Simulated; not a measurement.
# Tc in [Kr] 4d5 5s2: an all-electron calculation

Wanted: eigenvalues, radial structure and energy terms of neutral technetium.

Program: a radial shooting solver on a logarithmic mesh, Libxc functionals. Level of theory: scalar-relativistic Kohn-Sham, r2SCAN, spin-polarised, spherical densities, finite nucleus; open shells are filled with parallel spins first. These are calculated values, not measurements, unless marked.

## 1. Starting point

* element: technetium (Z = 43)
* charge: 0
* electrons: 43
* configuration: [Kr] 4d5 5s2
* nuclear rms radius: 4.4112 fm

Outer shells as boxes (Hund's rule):

Tc
```
[Kr] core
4d [↑ ][↑ ][↑ ][↑ ][↑ ]
5s [↑↓]
```

## 2. The run

Settings of this run:

```text
Z 43
configuration [Kr] 4d5 5s2 5p0 6s0
relativity scalar-relativistic
functional r2scan,r2scan
spin polarised
nucleus finite rms 4.4112 fm
c 137.035999084
```

Launch:

```sh
python run_ks.py task.json out
```

All runs below come from this command, one after another.

What does the calculation give?

**Answer**, as computed:

| quantity | value |
| --- | --- |
| total energy | -4286.32772 hartree |
| exchange-correlation share of it | 3.01 % |
| −T/E | 1.0326 |
| highest occupied level | 5s down, -4.344 eV |
| most extended occupied level | 5s down, <r> = 3.65 bohr |
| radius at density 0.001 e/bohr³ | 4.78 bohr |
| maxima of the radial density | 4 |
| ionisation energy, NIST | 7.119 (exp.) eV |

**Reading.** The radial density shows 4 maxima for 5 occupied principal shells; where shells overlap, one shows as a shoulder or not at all. Relativity lifts −T/E to 1.033. The top level binds by 4.344 eV, 61 % of the NIST ionisation energy of 7.119 eV; the potential of a semilocal functional falls off too fast, so its top eigenvalue is too shallow. Open shells are spherical and high-spin; term and fine-structure splittings are not resolved.

**Sources of the measured values.**

NIST reports: ionisation energy of Tc 7.11938 eV.

Time and hardware: the run behind this took 0.34 s of wall time on one thread (processor not recorded).
